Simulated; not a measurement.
# O on a Mg(001) slab cut from the P6_3/mmc phase: a line through a two-coordinate scan

Aim: follow the energy of O on a Mg(001) slab cut from the P6_3/mmc phase (16 atoms of substrate and one adsorbate in a 2 × 2 cell) along one coordinate, height of O17 above the plane of Mg13, with the other held at position of O17 along the long diagonal of the hexagonal surface cell, from above Mg13 = 4.32 Å.

Computed with an electronic-structure code (DFT PBE, scalar-relativistic, plane waves, PAW, unless a step's input says otherwise).

25 further runs of the same task are left out: 1 that didn't finish, 24 set aside as unsound or not needed.

### Step 1. The structure to begin with

The structure is monoclinic, space group Cm (No. 8). Conventional cell: a = 11.120 Å, b = 6.420 Å, c = 24.715 Å, α = 90.00°, β = 90.00°, γ = 90.00°. Mg (site symmetry m) has 9 Mg at 3.17 to 3.21 Å as nearest neighbours. Mg (site symmetry 1) is surrounded by 9 Mg at 3.17 to 3.21 Å. Mg (site symmetry m) is surrounded by 12 Mg at 3.14 to 3.21 Å. Mg (site symmetry 1) has 12 Mg at 3.14 to 3.21 Å as nearest neighbours. Only part of the 13 independent sites is listed.

Coordinates:

```cif
data_structure
_symmetry_space_group_name_H-M 'P 1'
_symmetry_Int_Tables_number 1
_cell_length_a 6.4201
_cell_length_b 6.4201
_cell_length_c 24.7148
_cell_angle_alpha 90.000
_cell_angle_beta 90.000
_cell_angle_gamma 120.000
_cell_volume 882.22
loop_
_atom_site_label
_atom_site_type_symbol
_atom_site_fract_x
_atom_site_fract_y
_atom_site_fract_z
_atom_site_occupancy
Mg1 Mg 0.33333 0.16667 0.16185 1
Mg2 Mg 0.33333 0.66667 0.16185 1
Mg3 Mg 0.83333 0.16667 0.16185 1
Mg4 Mg 0.83333 0.66667 0.16185 1
Mg5 Mg 0.16667 0.33333 0.26579 1
Mg6 Mg 0.16667 0.83333 0.26579 1
Mg7 Mg 0.66667 0.33333 0.26579 1
Mg8 Mg 0.66667 0.83333 0.26579 1
Mg9 Mg 0.33333 0.16667 0.36828 1
Mg10 Mg 0.33333 0.66667 0.36828 1
Mg11 Mg 0.83333 0.16667 0.36828 1
Mg12 Mg 0.83333 0.66667 0.36828 1
Mg13 Mg 0.16667 0.33333 0.47400 1
Mg14 Mg 0.16667 0.83333 0.47400 1
Mg15 Mg 0.66667 0.33333 0.47400 1
Mg16 Mg 0.66667 0.83333 0.47400 1
O1 O 0.55556 0.94444 0.52903 1
```

This is the geometry of the first run shown, built on a cell relaxed beforehand with the same method.

### Step 2. The scan

Atoms count from 1 in the order of the input.

O is moved along a line over the surface and along the normal, above a rigid substrate.

The axes are (1) position of O17 along the long diagonal of the hexagonal surface cell, from above Mg13: 9 values from 0.00 to 4.94 Å, periodic; (2) height of O17 above the plane of Mg13: 8 values from 0.49 to 3.83 Å.

Nothing else is relaxed. Points are written as (first, second).

### Step 3. Grid point (4.32 Å, 1.36 Å)

The cell repeats along c, and a dipole correction in the vacuum removes the field between the copies.

Contents of input.yaml:

```yaml
crystal:
  lattice:
    - [6.4201385705, 0.0, 0.0]
    - [-3.2100692852, 5.5600030979, 0.0]
    - [0.0, 0.0, 24.7147783802]
  atoms:
    - { symbol: Mg, position: [0.3333333333, 0.1666666667, 0.1618464847] }
    - { symbol: Mg, position: [0.3333333333, 0.6666666667, 0.1618464847] }
    - { symbol: Mg, position: [0.8333333333, 0.1666666667, 0.1618464847] }
    - { symbol: Mg, position: [0.8333333333, 0.6666666667, 0.1618464847] }
    - { symbol: Mg, position: [0.1666666667, 0.3333333333, 0.2657906286] }
    - { symbol: Mg, position: [0.1666666667, 0.8333333333, 0.2657906286] }
    - { symbol: Mg, position: [0.6666666667, 0.3333333333, 0.2657906286] }
    - { symbol: Mg, position: [0.6666666667, 0.8333333333, 0.2657906286] }
    - { symbol: Mg, position: [0.3333333333, 0.1666666667, 0.3682830748] }
    - { symbol: Mg, position: [0.3333333333, 0.6666666667, 0.3682830748] }
    - { symbol: Mg, position: [0.8333333333, 0.1666666667, 0.3682830748] }
    - { symbol: Mg, position: [0.8333333333, 0.6666666667, 0.3682830748] }
    - { symbol: Mg, position: [0.1666666667, 0.3333333333, 0.4739989249] }
    - { symbol: Mg, position: [0.1666666667, 0.8333333333, 0.4739989249] }
    - { symbol: Mg, position: [0.6666666667, 0.3333333333, 0.4739989249] }
    - { symbol: Mg, position: [0.6666666667, 0.8333333333, 0.4739989249] }
    - { symbol: O, position: [0.5555555556, -0.0555555556, 0.5290267296] }
basis:
  ecutwfc: 420
kpoints:
  mp_grid: { grid: [6, 6, 1] }
hamiltonian:
  xc: pbe
scf:
  occupations: { method: gaussian, width: 0.1 }
output:
  forces: true
  eigenvalues: true
efield:
  axis: 3
  dipole_correction: true
  ramp_width: 0.04
```

Run with:

```sh
$ dft run input.yaml --threads 4 --pin off --max-ram 12288MiB --backend cpu --events-out ev --progress --plain --runs-dir out
```

Log (excerpt; [...] marks lines left out):

```text
Warning: RAYON_NUM_THREADS=4 ignored (pool sized by the plan → 4); use --threads N
[...]
Pseudopotentials: kind: paw
Pseudopotential: Mg, paw, valence charge 10, recommended cutoff 420 eV (normal), Mg.paw
Pseudopotential: O, paw, valence charge 6, recommended cutoff 420 eV (normal), O.paw
Functional definition: PBE
[...]
Crystal: 17 atoms, lattice volume = 882.218 Å³
Basis set: ecut = 420 eV, 17375 PW (Γ), exchange–correlation on 90×90×360 points (8 copies of the dense FFT grid, shifted against one another)
Bands: 100, of which v1, the nominal top of the filled ones, is band 83 counted from 1 (82 counted from 0)
Symmetry: 2 space group operations
Space group: Cm (ITA 8), of the structure as read, at distance tolerance 9.6e-5 Å
k-points: 13 of 36 (time reversal used)
[...]
SCF iter   1: F=—  HF=-31345.354716 eV  |F-HF|=—  |Δ(HF+E_count)|=         —  Δρ=1.22e-3  dr2=4.30e-2  ethr=1.77e-3  p=-0.249 e·Å  D=-5.11e-2 V/Å  ΔV_dip=1.26 eV  dr2_dipole=1.47e-3  V_vac-E_F(+/−)=5.05/3.79 eV  ⟨swp⟩=15.9  Hψ=7565  notcnv=0  defer=8
[...]
SCF iter   7: F=-31345.351300 eV  HF=-31345.351300 eV  |F-HF|=2.93e-9  |Δ(HF+E_count)|=   1.64e-7  Δρ=9.80e-7  dr2=2.25e-8  ethr=6.02e-11  p=-0.281 e·Å  D=-5.77e-2 V/Å  ΔV_dip=1.43 eV  dr2_dipole=3.24e-9  V_vac-E_F(+/−)=5.15/3.73 eV  ⟨swp⟩=18.2  Hψ=5489  notcnv=0
[...]
SCF converged after 7 iterations
Free energy (F): -31345.351300 eV
[...]
E sigma→0 (E₀):  -31345.339301 eV
Entropy (-TS):   -0.023997 eV (-1.412 meV/atom)
Fermi energy:    -0.134373 eV
Dipole field:    D = -0.057697 V/Å  (p = -0.281296 e·Å, saw-weighted, corrected)
Work function:   Φ+ = 5.1521 eV   Φ− = 3.7262 eV
Levels:          The Fermi level and band energies are counted from a zero that moves with the ramp; work functions are not
[...]
--- Forces (eV/Å), atoms counted from 1 ---
  atom   1  Mg     0.02242400    -0.01294650    -0.06091743
  atom   2  Mg    -0.01077638     0.01352372    -0.05039835
  atom   3  Mg    -0.01710007     0.00257076    -0.05039835
  atom   4  Mg     0.00803178    -0.00463715    -0.06735411
  atom   5  Mg     0.00519465    -0.00299913     0.01234574
  atom   6  Mg     0.00943894     0.00141777    -0.02177270
  atom   7  Mg     0.00349165    -0.00888325    -0.02177270
  atom   8  Mg    -0.00405423     0.00234071    -0.04730689
[...]
--- Band table (eV; the first three rows and the last of 13) ---
[...]
```

It took 19 s on 4 threads of Arm Neoverse V2, shared host; peak memory 2.2 GiB.

Read from this run: work function 5.15 eV (top face), 3.73 eV (bottom face); dipole along +c -0.281 e·Å per cell.

### Step 4. Point (4.32 Å, 1.80 Å)

Changes to input.yaml since step 3:

```diff
@@ -22,3 +22,3 @@
     - { symbol: Mg, position: [0.6666666667, 0.8333333333, 0.4739989249] }
-    - { symbol: O, position: [0.5555555556, -0.0555555556, 0.5290267296] }
+    - { symbol: O, position: [0.5555555556, -0.0555555556, 0.5468298429] }
 basis:
```

Run with:

```sh
$ dft run input.yaml --threads 4 --pin off --max-ram 12288MiB --backend cpu --events-out ev --progress --plain --runs-dir out
```

Log (excerpt; [...] marks lines left out):

```text
Warning: RAYON_NUM_THREADS=4 ignored (pool sized by the plan → 4); use --threads N
[...]
[... 4 set-up lines as earlier in the session ...]
[...]
Crystal: 17 atoms, lattice volume = 882.218 Å³
Basis set: ecut = 420 eV, 17375 PW (Γ), exchange–correlation on 90×90×360 points (8 copies of the dense FFT grid, shifted against one another)
Bands: 100, of which v1, the nominal top of the filled ones, is band 83 counted from 1 (82 counted from 0)
[... 2 set-up lines as earlier in the session ...]
k-points: 13 of 36 (time reversal used)
[...]
SCF converged after 7 iterations
Free energy (F): -31344.180728 eV
[...]
E sigma→0 (E₀):  -31344.165007 eV
Entropy (-TS):   -0.031442 eV (-1.850 meV/atom)
Fermi energy:    -0.356997 eV
Dipole field:    D = -0.088609 V/Å  (p = -0.432007 e·Å, saw-weighted, corrected)
Work function:   Φ+ = 5.9082 eV   Φ− = 3.7182 eV
Levels:          The Fermi level and band energies are counted from a zero that moves with the ramp; work functions are not
[...]
--- Forces (eV/Å), atoms counted from 1 ---
  atom   1  Mg     0.02101454    -0.01213275    -0.06432841
  atom   2  Mg    -0.00935758     0.01506358    -0.05358418
  atom   3  Mg    -0.01772423     0.00057211    -0.05358418
  atom   4  Mg     0.00601655    -0.00347366    -0.07469920
  atom   5  Mg     0.00542114    -0.00312990     0.00994330
  atom   6  Mg     0.01072825     0.00480939    -0.01155919
  atom   7  Mg     0.00119908    -0.01169563    -0.01155919
  atom   8  Mg    -0.00658165     0.00379992    -0.03347070
[...]
--- Band table (eV; the first three rows and the last of 13) ---
[...]
```

Wall time 20 s (4 threads of Arm Neoverse V2, shared host); peak memory 2.2 GiB.

From the log: work function 5.91 eV (top face), 3.72 eV (bottom face); dipole along +c -0.432 e·Å per cell.

### Step 5. Point (4.32 Å, 2.23 Å)

Changes to input.yaml since step 4:

```diff
@@ -22,3 +22,3 @@
     - { symbol: Mg, position: [0.6666666667, 0.8333333333, 0.4739989249] }
-    - { symbol: O, position: [0.5555555556, -0.0555555556, 0.5468298429] }
+    - { symbol: O, position: [0.5555555556, -0.0555555556, 0.5642283401] }
 basis:
```

Run with:

```sh
$ dft run input.yaml --threads 4 --pin off --max-ram 12288MiB --backend cpu --events-out ev --progress --plain --runs-dir out
```

Log (excerpt; [...] marks lines left out):

```text
[...]
SCF converged after 8 iterations
Free energy (F): -31342.667572 eV
[...]
E sigma→0 (E₀):  -31342.645215 eV
Entropy (-TS):   -0.044714 eV (-2.630 meV/atom)
Fermi energy:    -0.547098 eV
Dipole field:    D = -0.114650 V/Å  (p = -0.558970 e·Å, saw-weighted, corrected)
Work function:   Φ+ = 6.5435 eV   Φ− = 3.7100 eV
Levels:          The Fermi level and band energies are counted from a zero that moves with the ramp; work functions are not
[...]
--- Forces (eV/Å), atoms counted from 1 ---
  atom   1  Mg     0.02015496    -0.01163647    -0.06494731
  atom   2  Mg    -0.00509778     0.01811399    -0.05751077
  atom   3  Mg    -0.01823607    -0.00464219    -0.05751077
  atom   4  Mg     0.00209108    -0.00120729    -0.07677471
  atom   5  Mg     0.00495554    -0.00286108    -0.00054181
  atom   6  Mg     0.01140731     0.00724414    -0.00625195
  atom   7  Mg    -0.00056996    -0.01350110    -0.00625195
  atom   8  Mg    -0.00833044     0.00480958    -0.01726403
[...]
--- Band table (eV; the first three rows and the last of 13) ---
[...]
```

It took 20 s on 4 threads of Arm Neoverse V2, shared host; peak memory 2.2 GiB.

From the log: work function 6.54 eV (top face), 3.71 eV (bottom face); dipole along +c -0.559 e·Å per cell.

### Step 6. Point (4.32 Å, 2.63 Å)

Changes to input.yaml since step 5:

```diff
@@ -22,3 +22,3 @@
     - { symbol: Mg, position: [0.6666666667, 0.8333333333, 0.4739989249] }
-    - { symbol: O, position: [0.5555555556, -0.0555555556, 0.5642283401] }
+    - { symbol: O, position: [0.5555555556, -0.0555555556, 0.5804129885] }
 basis:
```

Run with:

```sh
$ dft run input.yaml --threads 4 --pin off --max-ram 12288MiB --backend cpu --events-out ev --progress --plain --runs-dir out
```

Log (excerpt; [...] marks lines left out):

```text
Warning: RAYON_NUM_THREADS=4 ignored (pool sized by the plan → 4); use --threads N
[...]
[... 4 set-up lines as earlier in the session ...]
[...]
Crystal: 17 atoms, lattice volume = 882.218 Å³
Basis set: ecut = 420 eV, 17375 PW (Γ), exchange–correlation on 90×90×360 points (8 copies of the dense FFT grid, shifted against one another)
Bands: 100, of which v1, the nominal top of the filled ones, is band 83 counted from 1 (82 counted from 0)
[... 2 set-up lines as earlier in the session ...]
k-points: 13 of 36 (time reversal used)
[...]
SCF converged after 9 iterations
Free energy (F): -31341.459364 eV
[...]
E sigma→0 (E₀):  -31341.428961 eV
Entropy (-TS):   -0.060808 eV (-3.577 meV/atom)
Fermi energy:    -0.681255 eV
Dipole field:    D = -0.132088 V/Å  (p = -0.643986 e·Å, saw-weighted, corrected)
Work function:   Φ+ = 6.9783 eV   Φ− = 3.7138 eV
Levels:          The Fermi level and band energies are counted from a zero that moves with the ramp; work functions are not
[...]
--- Forces (eV/Å), atoms counted from 1 ---
  atom   1  Mg     0.02000065    -0.01154738    -0.06861943
  atom   2  Mg     0.00032365     0.02161405    -0.06408067
  atom   3  Mg    -0.01855649    -0.01108732    -0.06408067
  atom   4  Mg    -0.00205226     0.00118487    -0.08141353
  atom   5  Mg     0.00289619    -0.00167212    -0.01393959
  atom   6  Mg     0.01176295     0.00774041    -0.00628236
  atom   7  Mg    -0.00082191    -0.01405722    -0.00628236
  atom   8  Mg    -0.01020124     0.00588969    -0.00616046
[...]
--- Band table (eV; the first three rows and the last of 13) ---
[...]
```

It took 23 s on 4 threads of Arm Neoverse V2, shared host; peak memory 2.2 GiB.

From the log: work function 6.98 eV (top face), 3.71 eV (bottom face); dipole along +c -0.644 e·Å per cell.

### Step 7. Grid point (4.32 Å, 3.13 Å)

Changes to input.yaml since step 6:

```diff
@@ -22,3 +22,3 @@
     - { symbol: Mg, position: [0.6666666667, 0.8333333333, 0.4739989249] }
-    - { symbol: O, position: [0.5555555556, -0.0555555556, 0.5804129885] }
+    - { symbol: O, position: [0.5555555556, -0.0555555556, 0.6006437991] }
 basis:
```

Run with:

```sh
$ dft run input.yaml --threads 4 --pin off --max-ram 12288MiB --backend cpu --events-out ev --progress --plain --runs-dir out
```

Log (excerpt; [...] marks lines left out):

```text
Warning: RAYON_NUM_THREADS=4 ignored (pool sized by the plan → 4); use --threads N
[...]
[... 4 set-up lines as earlier in the session ...]
[...]
Crystal: 17 atoms, lattice volume = 882.218 Å³
Basis set: ecut = 420 eV, 17375 PW (Γ), exchange–correlation on 90×90×360 points (8 copies of the dense FFT grid, shifted against one another)
Bands: 100, of which v1, the nominal top of the filled ones, is band 83 counted from 1 (82 counted from 0)
[... 2 set-up lines as earlier in the session ...]
k-points: 13 of 36 (time reversal used)
[...]
SCF converged after 11 iterations
Free energy (F): -31340.401841 eV
[...]
E sigma→0 (E₀):  -31340.349660 eV
Entropy (-TS):   -0.104361 eV (-6.139 meV/atom)
Fermi energy:    -0.793522 eV
Dipole field:    D = -0.145157 V/Å  (p = -0.707704 e·Å, saw-weighted, corrected)
Work function:   Φ+ = 7.3281 eV   Φ− = 3.7405 eV
Levels:          The Fermi level and band energies are counted from a zero that moves with the ramp; work functions are not
[...]
--- Forces (eV/Å), atoms counted from 1 ---
  atom   1  Mg     0.01995538    -0.01152124    -0.08011159
  atom   2  Mg     0.00510847     0.02520577    -0.07903994
  atom   3  Mg    -0.01927460    -0.01702695    -0.07903994
  atom   4  Mg    -0.00554770     0.00320296    -0.09303786
  atom   5  Mg     0.00165306    -0.00095440    -0.02577061
  atom   6  Mg     0.01048131     0.00740445    -0.01002738
  atom   7  Mg    -0.00117179    -0.01277931    -0.01002738
  atom   8  Mg    -0.01074188     0.00620183    -0.00251359
[...]
--- Band table (eV; the first three rows and the last of 13) ---
[...]
```

Run time: 23 s. Hardware: 4 threads of Arm Neoverse V2, shared host; peak memory 2.2 GiB.

From the log: work function 7.33 eV (top face), 3.74 eV (bottom face); dipole along +c -0.708 e·Å per cell.

[end of part 1 of 2]
